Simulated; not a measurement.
**Pu⁶⁵⁺ in [Ne] 3s2 3p5.75 3d10 4s1 4p0.25: an all-electron calculation**

An exercise on one series of results from a longer session: the logs are not shown, and one member is left open.

The numbers are computed with a radial shooting solver on a logarithmic mesh, Libxc functionals (Dirac Kohn-Sham, BLYP, spin-unpolarised, spherical densities, finite nucleus; open shells fill j = l - 1/2 first), except any that are marked as measured or tabulated.

## Starting point

- element: plutonium (Z = 94)
- charge: +65
- electrons: 29
- configuration: [Ne] 3s2 3p5.75 3d10 4s1 4p0.25
- nuclear rms radius: 5.8948 fm

The first run:

Input:

```text
Z 94
configuration [Ne] 3s2 3p5.75 3d10 4s1 4p0.25
relativity Dirac
functional b88,lyp
spin unpolarised
j_filling energy
nucleus finite rms 5.8948 fm
c 137.035999084
```

Run with:

```sh
> python run_ks.py task.json out
```

All runs below come from this command, one after another.

One of the session's tables, all rows but one given; the rest of the session is left out.

From the orbitals of this run (lengths in bohr):

```
level      <r>  outermost maximum (interpolated)  90 % within  nodes
1s1/2  0.01323                           0.00782       0.0245      0
2s1/2  0.05456                            0.0469       0.0864      1
2p1/2  0.04400                            0.0332       0.0747      0
2p3/2  0.05443                            0.0424       0.0885      0
3s1/2   0.1397                             0.131        0.206      2
3p1/2   0.1307                             0.121        0.197      1
3p3/2        ?                                 ?            ?      ?
3d3/2   0.1270                             0.106        0.196      0
3d5/2   0.1321                             0.111        0.202      0
4s1/2   0.2745                             0.274        0.389      3
4p1/2   0.2685                             0.268        0.385      2
4p3/2   0.2926                             0.294        0.417      2
```

Q: Estimate the row for 3p3/2 from the others.

**Answer.** <r>: 0.1480; outermost maximum (interpolated): 0.139; 90 % within: 0.221; nodes: 1. In the column «<r>» it lies between 3s1/2 (0.1397) and 4p1/2 (0.2685).

To keep in mind: This is not the tabulated ground configuration, so its levels and sizes aren't those of the ground state, and no measured value stands beside it.

Cost: the run behind this took 0.07 s (wall time) on one thread (processor not recorded).
